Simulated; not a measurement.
# YSe: stress in a strained cell

YSe is deformed so: zz strain of -2 %. What stress and forces result, by LAPW, PAW and all-electron datasets made for the crystal?

Method: DFT LDA, scalar-relativistic.

## (1) The system as given

Symmetry: Fm-3m, No. 225, cubic system. Conventional cell: a = 5.750 Å, b = 5.750 Å, c = 5.750 Å, α = 90.00°, β = 90.00°, γ = 90.00°. Around Y (site symmetry m-3m) lie 6 Se at 2.88 Å. Around Se (site symmetry m-3m) lie 6 Y at 2.88 Å.

Coordinates:

```
CELL_PARAMETERS angstrom
0.00000 2.87500 2.87500
2.87500 0.00000 2.87500
2.87500 2.87500 0.00000
ATOMIC_POSITIONS crystal
Y 0.00000 0.00000 0.00000
Se 0.50000 0.50000 0.50000
```

Atoms are numbered in the order of the input: Y1, Se2.

## (2) The deformed structure

Space group Fm-3m before, I4/mmm after.

## (3) All-electron LAPW

The input, input.yaml:

```yaml
crystal:
  lattice:
    - [0.0, 2.875, 2.8175]
    - [2.875, 0.0, 2.8175]
    - [2.875, 2.875, 0.0]
  atoms:
    - { symbol: "Y", position: [0.0, 0.0, 0.0] }
    - { symbol: Se, position: [0.5, 0.5, 0.5] }
kpoints:
  mp_grid: { grid: [7, 7, 7] }
  band_path:
    path:
      - [0.0, 0.0, 0.0]
      - [0.0, 0.5, 0.5]
      - [0.25, 0.75, 0.5]
      - [0.0, 0.5, 0.0]
      - [0.0, 0.0, 0.0]
      - [0.5, 0.5, 0.0]
      - [0.3801541025, 0.6198458975, 0.0]
      - [-0.3801541025, 0.3801541025, 0.0]
      - [0.0, 0.0, 0.0]
    npoints: 5
scf:
  occupations: { method: fermi_dirac, width: 0.03 }
hamiltonian:
  xc: lda
  pseudopotentials: { kind: all_electron, lapw: { basis_error: 0.00025 } }
output:
  forces: true
  stress: true
  eigenvalues: true
```

Command:

```
dft run input.yaml --threads 1 --pin off --max-ram 3072MiB --backend cpu --events-out ev --progress --plain --runs-dir out
```

Output, shortened:

```text
LAPW: plane waves up to 7.940 Å⁻¹, error target 2.5e-4 eV per atom; small_component_spin mean_spin; Se in spheres of 1.407 Å, 24 of its electrons in bands, Dirac shells []; Y in spheres of 1.411 Å, 29 of its electrons in bands, Dirac shells []
[...]
Pseudopotentials: kind: all_electron
Pseudopotential: Y, LAPW, valence charge 29, Koelling and Harmon's equation, gaussian nucleus
Pseudopotential: Se, LAPW, valence charge 24, Koelling and Harmon's equation, gaussian nucleus
Functional definition: SPW92
[...]
Crystal: 2 atoms, lattice volume = 46.577 Å³
Basis set: ecut = 240.20248769375212 eV, 395 PW (Γ), exchange–correlation at level 2
Bands: 32, of which v1, the nominal top of the filled ones, is band 27 counted from 1 (26 counted from 0)
Symmetry: 16 space group operations
Space group: I4/mmm (ITA 139), of the structure as read, at distance tolerance 3.6e-5 Å
k-points: 40 of 343
[...]
SCF iter   1: F=—  HF=-158060.218001 eV  |F-HF|=—  |Δ(HF+E_count)|=         —  Δρ=1.90e-2  dr2=3.42e-1  ethr=6.45e-4  ⟨swp⟩=2.5  Hψ=7874  notcnv=0
[...]
SCF iter   7: F=-158060.103859 eV  HF=-158060.103859 eV  |F-HF|=1.37e-9  |Δ(HF+E_count)|=   3.49e-8  Δρ=2.09e-6  dr2=1.61e-9  ethr=1.12e-10  ⟨swp⟩=2.7  Hψ=3908  notcnv=0
[...]
NSCF: frozen V_eff on 41 k-points
SCF converged after 7 iterations
Free energy (F): -158060.103859 eV
[...]
E sigma→0 (E₀):  -158060.102142 eV
Entropy (-TS):   -0.003434 eV (-1.717 meV/atom)
Fermi energy:    14.137949 eV
[...]
--- Forces (eV/Å), atoms counted from 1 ---
  atom   1  Y      0.00000000     0.00000000     0.00000000
  atom   2  Se    -0.00000000     0.00000000     0.00000000
[...]
--- Stress (GPa, compression-positive) ---
       -4.288866       0.000000       0.000000
        0.000000      -4.288866       0.000000
        0.000000       0.000000      -0.476773
  P = ⅓ Tr σ = -3.0182 GPa (-30.182 kbar)
--- Band table (eV; the first three rows and the last of 40) ---
[...]
```

Wall time 13 s (1 thread of Intel Xeon Platinum 8488C (Sapphire Rapids), shared host); peak memory 0.39 GiB.

Result: pressure -3.02 GPa; no gap.

## (4) PAW on the default files

The input, input.yaml:

```yaml
crystal:
  lattice:
    - [0.0, 2.875, 2.8175]
    - [2.875, 0.0, 2.8175]
    - [2.875, 2.875, 0.0]
  atoms:
    - { symbol: "Y", position: [0.0, 0.0, 0.0] }
    - { symbol: Se, position: [0.5, 0.5, 0.5] }
kpoints:
  mp_grid: { grid: [7, 7, 7] }
scf:
  occupations: { method: fermi_dirac, width: 0.03 }
hamiltonian:
  xc: lda
  pseudopotentials: { kind: paw }
output:
  forces: true
  stress: true
  eigenvalues: true
  efg: { contact_densities: true }
```

Command:

```
dft run input.yaml --threads 1 --pin off --max-ram 3072MiB --backend cpu --events-out ev --progress --plain --runs-dir out
```

Output, shortened:

```text
Y: output.efg is read without spin–orbit coupling, which moves field gradients at and beside such atoms by some per cent and up to a factor of two; PAW files take it under magnetization.noncollinear and magnetization.spin_orbit
[...]
Pseudopotentials: kind: paw
Pseudopotential: Y, paw, valence charge 11, recommended cutoff 420 eV (normal)
Pseudopotential: Se, paw, valence charge 16, recommended cutoff 420 eV (normal)
[... 1 set-up line as earlier in the session ...]
[...]
Crystal: 2 atoms, lattice volume = 46.577 Å³
Basis set: ecut = 420 eV, 925 PW (Γ)
Bands: 18, of which v1, the nominal top of the filled ones, is band 14 counted from 1 (13 counted from 0)
[... 2 set-up lines as earlier in the session ...]
k-points: 40 of 343
[...]
  atom   1  Y     -0.00000000     0.00000000     0.00000000
  atom   2  Se     0.00000000     0.00000000     0.00000000
[...]
--- Stress (GPa, compression-positive) ---
       -4.296690       0.000000       0.000000
        0.000000      -4.296690       0.000000
        0.000000       0.000000      -0.487830
  P = ⅓ Tr σ = -3.0271 GPa (-30.271 kbar)
--- PAW observables at the nuclei: V_zz in 10²¹ V/m², potentials from the cell's mean, atoms counted from 1 ---
  atom   1  Y  V_zz =    -2.157965   η = 0.0000   by run symmetry: allowed
            electrostatic potential = -5717.169114 V   contact ρ = 441917.704829 e/Å³
  atom   2  Se V_zz =    -1.918733   η = 0.0000   by run symmetry: allowed
            electrostatic potential = -4713.613193 V   contact ρ = 261612.726085 e/Å³
--- Band table (eV; the first three rows and the last of 40) ---
  k-point 0: bands = ["-36.4667", "-36.4621", "-36.4554", "-36.4508", "-36.4508", "-30.7676", "-10.7803", "-10.7803", "-10.7796", "-2.5273", "9.6971", "9.6971", "9.7497", "12.4032", "12.4032", "12.5684", "13.1462", "13.1983"]
[...]
```

Wall time 4 s (1 thread of Intel Xeon Platinum 8488C (Sapphire Rapids), shared host); peak memory 0.4 GiB.

Read from it: pressure -3.03 GPa; no gap; Vzz Y1 -2.16 (η = 0.00), Se2 -1.92 (η = 0.00) (10²¹ V/m²).

## (5) All-electron PAW on datasets made for the crystal

Changes to input.yaml since step 4:

```diff
@@ -14,3 +14,3 @@
   xc: lda
-  pseudopotentials: { kind: paw }
+  pseudopotentials: { kind: all_electron, datasets: crystal }
 output:
```

Command:

```
dft run input.yaml --threads 1 --pin off --max-ram 3072MiB --backend cpu --events-out ev --progress --plain --runs-dir out
```

Output, shortened:

```text
[...]
band count auto-derived: 15 (N_el = 17.0; filled up to band 9; 13 by the electrons, moments and atoms)
Y: output.efg is read without spin–orbit coupling, which moves field gradients at and beside such atoms by some per cent and up to a factor of two; PAW files take it under magnetization.noncollinear and magnetization.spin_orbit
[...]
[... 1 set-up line as earlier in the session ...]
Pseudopotential: Y, paw, valence charge 11, recommended cutoff 220 eV (normal), Koelling and Harmon's equation, gaussian nucleus
Pseudopotential: Se, paw, valence charge 16, recommended cutoff 220 eV (normal), Koelling and Harmon's equation, gaussian nucleus
[... 1 set-up line as earlier in the session ...]
[...]
Crystal: 2 atoms, lattice volume = 46.577 Å³
Basis set: ecut = 220 eV, 331 PW (Γ)
Bands: 15, of which v1, the nominal top of the filled ones, is band 9 counted from 1 (8 counted from 0)
[... 1 set-up line as earlier in the session ...]
[...]
  atom   1  Y     -0.00000000    -0.00000000     0.00000000
  atom   2  Se     0.00000000     0.00000000     0.00000000
[...]
--- Stress (GPa, compression-positive) ---
       -4.289344       0.000000       0.000000
        0.000000      -4.289344       0.000000
        0.000000       0.000000      -0.477151
  P = ⅓ Tr σ = -3.0186 GPa (-30.186 kbar)
  It holds what live shells' own plane waves past their cutoff add
--- PAW observables at the nuclei: V_zz in 10²¹ V/m², potentials from the cell's mean, atoms counted from 1 ---
  atom   1  Y  V_zz =    -2.136488   η = -0.0000   by run symmetry: allowed
            electrostatic potential = -5713.041564 V   contact ρ = 441977.842362 e/Å³
  atom   2  Se V_zz =    -1.947788   η = 0.0000   by run symmetry: allowed
            electrostatic potential = -4710.079338 V   contact ρ = 261678.449526 e/Å³
--- Band table (eV; the first three rows and the last of 40) ---
  k-point 0: bands = ["-29.4236", "-9.4337", "-9.4337", "-9.4333", "-1.1847", "11.0404", "11.0404", "11.0931", "13.7463", "13.7463", "13.9115", "14.4893", "14.5414"]
[...]
```

It took 8.1 s on 1 thread of Intel Xeon Platinum 8488C (Sapphire Rapids), shared host; peak memory 0.54 GiB.

In short: pressure -3.02 GPa; no gap; Vzz Y1 -2.14 (η = 0.00), Se2 -1.95 (η = 0.00) (10²¹ V/m²).

## (6) Stress and forces compared

Stress (GPa, compression positive):

```csv
method,xx,yy,zz,yz,xz,xy
LAPW,-4.29,-4.29,-0.48,0.00,0.00,0.00
PAW,-4.30,-4.30,-0.49,0.00,0.00,0.00
crystal datasets,-4.29,-4.29,-0.48,0.00,0.00,0.00
```

| method | pressure (GPa) | Vzz Y1 (10²¹ V/m²) | Vzz Se2 (10²¹ V/m²) | SCF cycles, all passes |
| --- | --- | --- | --- | --- |
| LAPW | -3.02 | – | – | 7 |
| PAW | -3.03 | -2.16 | -1.92 | 6 |
| crystal datasets | -3.02 | -2.14 | -1.95 | 11 |

## (7) Summary of results

```
                                 quantity                                              value
                                 pressure  LAPW -3.02, PAW -3.03, crystal datasets -3.02 GPa
largest shear or deviatoric stress (LAPW)                                           2.54 GPa
```

What this shows: The largest part of the stress beyond the pressure is 2.54 GPa in size, in the zz component; the atoms are carried along and not relaxed. No run of the undeformed cell stands beside it, so the pressure holds what the given cell had before the change. PAW: stress within 0.01 GPa of LAPW. Crystal datasets: stress within 0.01 GPa of LAPW.
